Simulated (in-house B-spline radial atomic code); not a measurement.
**Ba⁴²⁺: excited configurations**

Wanted: excitation energies of Ba⁴²⁺ as differences of total energies (ΔSCF).

Method: Dirac-Hartree-Fock, average of configuration, Fermi nucleus, basis-set limit. Code: in-house B-spline radial atomic code version 1.

**1. Starting point**

* element: barium (Z = 56)
* charge: +42
* electrons: 14
* configuration: [Ne] 3s2 3p2
* Hamiltonian: Dirac-Coulomb
* nucleus: Fermi, rms radius 4.838 fm

The outer shells:

[Ne] 3s2 3p2
```
[Ne] core
3s [↑↓]
3p [↑ ][↑ ][  ]
```

The boxes draw the filling by Hund's rule, which heavy ions in jj coupling don't follow; these runs average over all states of the configuration.

Settings of the run:

```ini
Z = 56
electrons = 14.0
configuration = [Ne] 3s2 3p2
hamiltonian = dirac
method = hf
spin_polarised = False
nucleus = fermi
rms_radius = 4.8378
mass_number = 138
atomic_mass = 137.905247059
speed_of_light = 137.035999084
```

From the earlier run of the reference: total energy -6524.960639 hartree. Levels, eight at most:

```
orbital  occupation  energy (eV)  <r> (bohr)
  1s1/2           2     -40332.7     0.02556
  2s1/2           2     -8590.31      0.1074
  2p1/2           2     -8250.68     0.09049
  2p3/2           4     -7855.98     0.09616
  3s1/2           2     -3381.83      0.2620
  3p1/2    0.666667     -3273.89      0.2485
  3p3/2     1.33333     -3175.13      0.2569
```

**2. Configuration [Ne] 3s1 3p2 5s1**

The settings differ from step 1 so:

```diff
@@ -2,3 +2,3 @@
 electrons = 14.0
-configuration = [Ne] 3s2 3p2
+configuration = [Ne] 3s1 3p2 5s1
 hamiltonian = dirac
```

Results of the run (chosen fields of its result record, rounded):

```text
status: converged
scf [iteration, energy, orbital gradient]:
  - [1, -6406.98834096, 8.48]
  - [2, -6441.78170768, 1.06]
  - [3, -6441.8661166, 0.399]
  - [4, -6441.88629967, 0.133]
  - [5, -6441.89434104, 0.079]
  - [6, -6441.89437087, 0.00504]
  - [7, -6441.89435278, 0.0127]
  - [8, -6441.89435633, 0.00052]
  - [9, -6441.89435645, 0.000411]
  - [10, -6441.89435645, 2.81e-05]
  - [11, -6441.89435645, 1.17e-06]
  - [12, -6441.89435645, 1.42e-07]
energy [hartree]: {"total": -6441.89435645, "kinetic": 6956.91613476, "nuclear": -14050.1780691, "coulomb": 753.415667182, "exact_exchange": -102.04808928}
breit [hartree]: {"gaunt": 6.091638, "retardation": -0.5598136, "frequency_dependence": -0.07034065}
qed [hartree]: {"self_energy": 4.940949, "uehling": -0.7099588, "wichmann_kroll": 0.01789289}
recoil [hartree]: 0.01946003
total_with_corrections [hartree]: -6432.16452989
orbitals [hartree, bohr; first row names the columns]:
  - ["name", "occ", "eps", "<r>"]
  - ["1s1/2", 2.0, -1485.3053, 0.025559]
  - ["2s1/2", 2.0, -318.17712, 0.10741]
  - ["2p1/2", 2.0, -305.88865, 0.090402]
  - ["2p3/2", 4.0, -291.35202, 0.096056]
  - ["3s1/2", 1.0, -124.70468, 0.26162]
  - ["3p1/2", 0.66667, -121.92916, 0.2472]
  - ["3p3/2", 1.3333, -118.25084, 0.25557]
  - ["5s1/2", 1.0, -42.717909, 0.78268]
sum_r [bohr^k]: {"-1": 250.9015, "1": 2.380817, "2": 1.006459}
energy_minus_base [hartree]: 83.0662827
energy_minus_base_with_corrections [hartree]: 82.94941
```

Wall time 0.46 s (1 thread, shared host).

energy_minus_base is the energy less that of the reference run.

**3. Configuration [Ne] 3s1 3p2 4d1**

The settings differ from step 2 so:

```diff
@@ -2,3 +2,3 @@
 electrons = 14.0
-configuration = [Ne] 3s1 3p2 5s1
+configuration = [Ne] 3s1 3p2 4d1
 hamiltonian = dirac
```

Main fields:

```text
status: converged
scf [iteration, energy, orbital gradient]:
  - [1, -6426.36499655, 8.47]
  - [2, -6461.10082996, 0.476]
  - [3, -6461.21012441, 0.223]
  - [4, -6461.23419589, 0.104]
  - [5, -6461.24094879, 0.00661]
  - [6, -6461.24097585, 8.43e-06]
  - [7, -6461.24097585, 3.36e-08]
energy [hartree]: {"total": -6461.24097585, "kinetic": 6974.47752508, "nuclear": -14100.0578088, "coulomb": 766.572836848, "exact_exchange": -102.233528946}
breit [hartree]: {"gaunt": 6.095226, "retardation": -0.5625656, "frequency_dependence": -0.07044705}
qed [hartree]: {"self_energy": 4.926889, "uehling": -0.7080701, "wichmann_kroll": 0.01784598}
recoil [hartree]: 0.01942244
total_with_corrections [hartree]: -6451.52267524
orbitals [hartree, bohr; first row names the columns]:
  - ["name", "occ", "eps", "<r>"]
  - ["1s1/2", 2.0, -1484.2642, 0.025559]
  - ["2s1/2", 2.0, -317.12321, 0.10743]
  - ["2p1/2", 2.0, -304.83872, 0.090425]
  - ["2p3/2", 4.0, -290.30649, 0.096083]
  - ["3s1/2", 1.0, -125.37699, 0.26107]
  - ["3p1/2", 0.66667, -121.09382, 0.2476]
  - ["3p3/2", 1.3333, -117.42832, 0.25602]
  - ["4d3/2", 0.4, -60.748559, 0.46082]
  - ["4d5/2", 0.6, -60.411203, 0.46401]
sum_r [bohr^k]: {"-1": 251.7922, "1": 2.061396, "2": 0.5647235}
energy_minus_base [hartree]: 63.7196633
energy_minus_base_with_corrections [hartree]: 63.5912646
```

Run time: 0.44 s. Hardware: 1 thread, shared host.

**4. [He] 2s2 2p5 3s2 3p2 6p1**

The settings differ from step 3 so:

```diff
@@ -2,3 +2,3 @@
 electrons = 14.0
-configuration = [Ne] 3s1 3p2 4d1
+configuration = [He] 2s2 2p5 3s2 3p2 6p1
 hamiltonian = dirac
```

Main fields:

```text
status: converged
scf [iteration, energy, orbital gradient]:
  - [1, -6224.61677759, 7.71]
  - [2, -6258.98718151, 0.304]
  - [3, -6259.03541605, 0.145]
  - [4, -6259.04650904, 0.0695]
  - [5, -6259.04981141, 0.00307]
  - [6, -6259.04981731, 9.22e-06]
  - [7, -6259.04981731, 1.02e-07]
energy [hartree]: {"total": -6259.04981731, "kinetic": 6770.82993779, "nuclear": -13627.1763978, "coulomb": 690.678249896, "exact_exchange": -93.3816072256}
breit [hartree]: {"gaunt": 5.672405, "retardation": -0.504813, "frequency_dependence": -0.05953325}
qed [hartree]: {"self_energy": 4.994825, "uehling": -0.7187799, "wichmann_kroll": 0.01810797}
recoil [hartree]: 0.01950453
total_with_corrections [hartree]: -6249.62810177
orbitals [hartree, bohr; first row names the columns]:
  - ["name", "occ", "eps", "<r>"]
  - ["1s1/2", 2.0, -1492.9152, 0.025542]
  - ["2s1/2", 2.0, -322.2351, 0.1068]
  - ["2p1/2", 1.6667, -311.08095, 0.089738]
  - ["2p3/2", 3.3333, -296.36839, 0.095323]
  - ["3s1/2", 2.0, -127.54054, 0.25899]
  - ["3p1/2", 0.66667, -123.80277, 0.24507]
  - ["3p3/2", 1.3333, -120.05404, 0.25336]
  - ["6p1/2", 0.33333, -27.6687, 1.1433]
  - ["6p3/2", 0.66667, -27.267765, 1.1605]
sum_r [bohr^k]: {"-1": 243.348, "1": 2.90586, "2": 1.874454}
energy_minus_base [hartree]: 265.910822
energy_minus_base_with_corrections [hartree]: 265.485838
```

Run time: 0.43 s. Hardware: 1 thread, shared host.

Radial density 4πr²n(r) and radial functions P(r) = rR(r):

```
r (bohr)      4πr²n   2p3/2    3p3/2    6p3/2
 0.00214      8.646  0.0210   0.0116   0.0040
 0.00318      15.85  0.0443   0.0245   0.0083
 0.00473      27.50  0.0924   0.0510   0.0174
 0.00703      43.80  0.1884   0.1038   0.0353
  0.0105      61.86  0.3755   0.2062   0.0701
  0.0156      72.86  0.7090   0.3868   0.1310
  0.0232      68.88  1.2543   0.6744   0.2266
  0.0345      57.80  2.0126   1.0454   0.3449
  0.0513      63.57  2.7993   1.3303   0.4178
  0.0763      76.63  3.1593   1.1362   0.2963
   0.114      51.85  2.6141   0.0465  -0.1372
   0.169      23.57  1.3885  -1.5410  -0.5418
   0.252      21.02  0.3755  -2.2060  -0.0993
   0.374      7.019  0.0392  -1.2706   0.6883
   0.557     0.3868  0.0009  -0.2591  -0.3401
   0.829     0.1623  0.0000  -0.0130  -0.4278
    1.23      1.510  0.0001   0.0011   1.2237
    1.83     0.1416  0.0000   0.0004   0.3859
    2.73  6.153e-05  0.0000   0.0000   0.0082
    4.06  5.091e-12  0.0000   0.0000   0.0000
```

Clear maxima of the radial density (full grid of the record): 0.016, 0.076, 0.68, 1.2 bohr.

X-ray form factor of the spherical density:

```
sinθ/λ (1/Å)  f (electrons)
           0         14.000
         0.1         13.867
         0.2         13.518
         0.3         13.076
         0.4         12.660
         0.6         12.055
         0.8         11.491
           1         10.737
         1.4          9.174
         1.8          7.825
         2.5          6.084
           4          3.985
           6          2.198
```

**5. [Ne] 3s2 3p1 3d1**

The settings differ from step 4 so:

```diff
@@ -2,3 +2,3 @@
 electrons = 14.0
-configuration = [He] 2s2 2p5 3s2 3p2 6p1
+configuration = [Ne] 3s2 3p1 3d1
 hamiltonian = dirac
```

Main fields:

```text
status: converged
scf [iteration, energy, orbital gradient]:
  - [1, -6482.33514972, 8.33]
  - [2, -6517.15588106, 0.492]
  - [3, -6517.27050588, 0.23]
  - [4, -6517.2956754, 0.108]
  - [5, -6517.30271338, 0.00686]
  - [6, -6517.30274249, 1.34e-05]
  - [7, -6517.30274249, 2.29e-07]
energy [hartree]: {"total": -6517.3027425, "kinetic": 7036.93170528, "nuclear": -14241.5885128, "coulomb": 793.33034885, "exact_exchange": -105.976283858}
breit [hartree]: {"gaunt": 6.096933, "retardation": -0.5587623, "frequency_dependence": -0.06729509}
qed [hartree]: {"self_energy": 4.9924, "uehling": -0.7173179, "wichmann_kroll": 0.0180744}
recoil [hartree]: 0.01966126
total_with_corrections [hartree]: -6507.51904856
orbitals [hartree, bohr; first row names the columns]:
  - ["name", "occ", "eps", "<r>"]
  - ["1s1/2", 2.0, -1482.2883, 0.025556]
  - ["2s1/2", 2.0, -315.3031, 0.10738]
  - ["2p1/2", 2.0, -302.84818, 0.090497]
  - ["2p3/2", 4.0, -288.32991, 0.096171]
  - ["3s1/2", 2.0, -123.87688, 0.2624]
  - ["3p1/2", 0.33333, -120.16191, 0.24873]
  - ["3p3/2", 0.66667, -116.54801, 0.25715]
  - ["3d3/2", 0.4, -110.73961, 0.22235]
  - ["3d5/2", 0.6, -109.91265, 0.22492]
sum_r [bohr^k]: {"-1": 254.3196, "1": 1.834603, "2": 0.38313}
energy_minus_base [hartree]: 7.65789668
energy_minus_base_with_corrections [hartree]: 7.59489129
```

Wall time 0.4 s (1 thread, shared host).

**6. [Ne] 3s1 3p2 6s1**

The settings differ from step 5 so:

```diff
@@ -2,3 +2,3 @@
 electrons = 14.0
-configuration = [Ne] 3s2 3p1 3d1
+configuration = [Ne] 3s1 3p2 6s1
 hamiltonian = dirac
```

Main fields:

```text
status: converged
scf [iteration, energy, orbital gradient]:
  - [1, -6393.81405292, 8.49]
  - [2, -6428.64961255, 0.998]
  - [3, -6428.74875507, 0.419]
  - [4, -6428.77090509, 0.174]
  - [5, -6428.77730212, 0.0327]
  - [6, -6428.77732306, 0.00169]
  - [7, -6428.77732319, 0.00141]
  - [8, -6428.77732322, 5.15e-05]
  - [9, -6428.77732322, 3.75e-05]
  - [10, -6428.77732322, 4.4e-06]
  - [11, -6428.77732322, 1.3e-07]
energy [hartree]: {"total": -6428.77732322, "kinetic": 6942.80990921, "nuclear": -14016.7122045, "coulomb": 747.08006558, "exact_exchange": -101.955093486}
breit [hartree]: {"gaunt": 6.084202, "retardation": -0.5588038, "frequency_dependence": -0.07040524}
qed [hartree]: {"self_energy": 4.935085, "uehling": -0.709185, "wichmann_kroll": 0.01787368}
recoil [hartree]: 0.01941231
total_with_corrections [hartree]: -6419.05914337
orbitals [hartree, bohr; first row names the columns]:
  - ["name", "occ", "eps", "<r>"]
  - ["1s1/2", 2.0, -1485.8426, 0.025559]
  - ["2s1/2", 2.0, -318.65665, 0.1074]
  - ["2p1/2", 2.0, -306.38402, 0.090394]
  - ["2p3/2", 4.0, -291.84431, 0.096047]
  - ["3s1/2", 1.0, -126.20739, 0.26186]
  - ["3p1/2", 0.66667, -122.35505, 0.24711]
  - ["3p3/2", 1.3333, -118.67364, 0.25547]
  - ["6s1/2", 1.0, -28.49965, 1.1477]
sum_r [bohr^k]: {"-1": 250.3039, "1": 2.745851, "2": 1.793642}
energy_minus_base [hartree]: 96.183316
energy_minus_base_with_corrections [hartree]: 96.0547965
```

Wall time 0.47 s (1 thread, shared host).

**7. The excitation energies**

| net move | configuration | energy above the reference (eV) | with Breit, QED, recoil (eV) | largest <r> (bohr) |
| --- | --- | --- | --- | --- |
| 3p → 3d | [Ne] 3s2 3p1 3d1 | 208.38 | 206.67 | 0.262 |
| 3s → 4d | [Ne] 3s1 3p2 4d1 | 1733.90 | 1730.41 | 0.464 |
| 3s → 5s | [Ne] 3s1 3p2 5s1 | 2260.35 | 2257.17 | 0.783 |
| 3s → 6s | [Ne] 3s1 3p2 6s1 | 2617.28 | 2613.78 | 1.15 |
| 2p → 6p | [He] 2s2 2p5 3s2 3p2 6p1 | 7235.80 | 7224.24 | 1.16 |

Quantum defects of the promoted electron, δ = n − ζ/√(−2ε) with ζ = 43 and ε its orbital energy in hartree:

| promotion | δ |
| --- | --- |
| 3s → 4d | 0.092 |
| 3s → 5s | 0.348 |
| 3s → 6s | 0.304 |
| 2p → 6p | 0.191 |

What this shows: The energies run from 208.38 eV (3p → 3d) to 7235.80 eV (2p → 6p). Koopmans' estimate of the ionisation threshold is 3175.13 eV; 1 configuration exceeds it by over 2 % and could autoionise. Of those tabulated, the defect is largest for 5s (0.35) and least for 4d (0.09); at this charge much of the defect is relativistic. Two partly filled shells share a symmetry and can mix in the average, which may lower the energy, for: 3s → 5s; 3s → 6s; 2p → 6p. These are averages over configurations, without correlation, not spectroscopic levels.
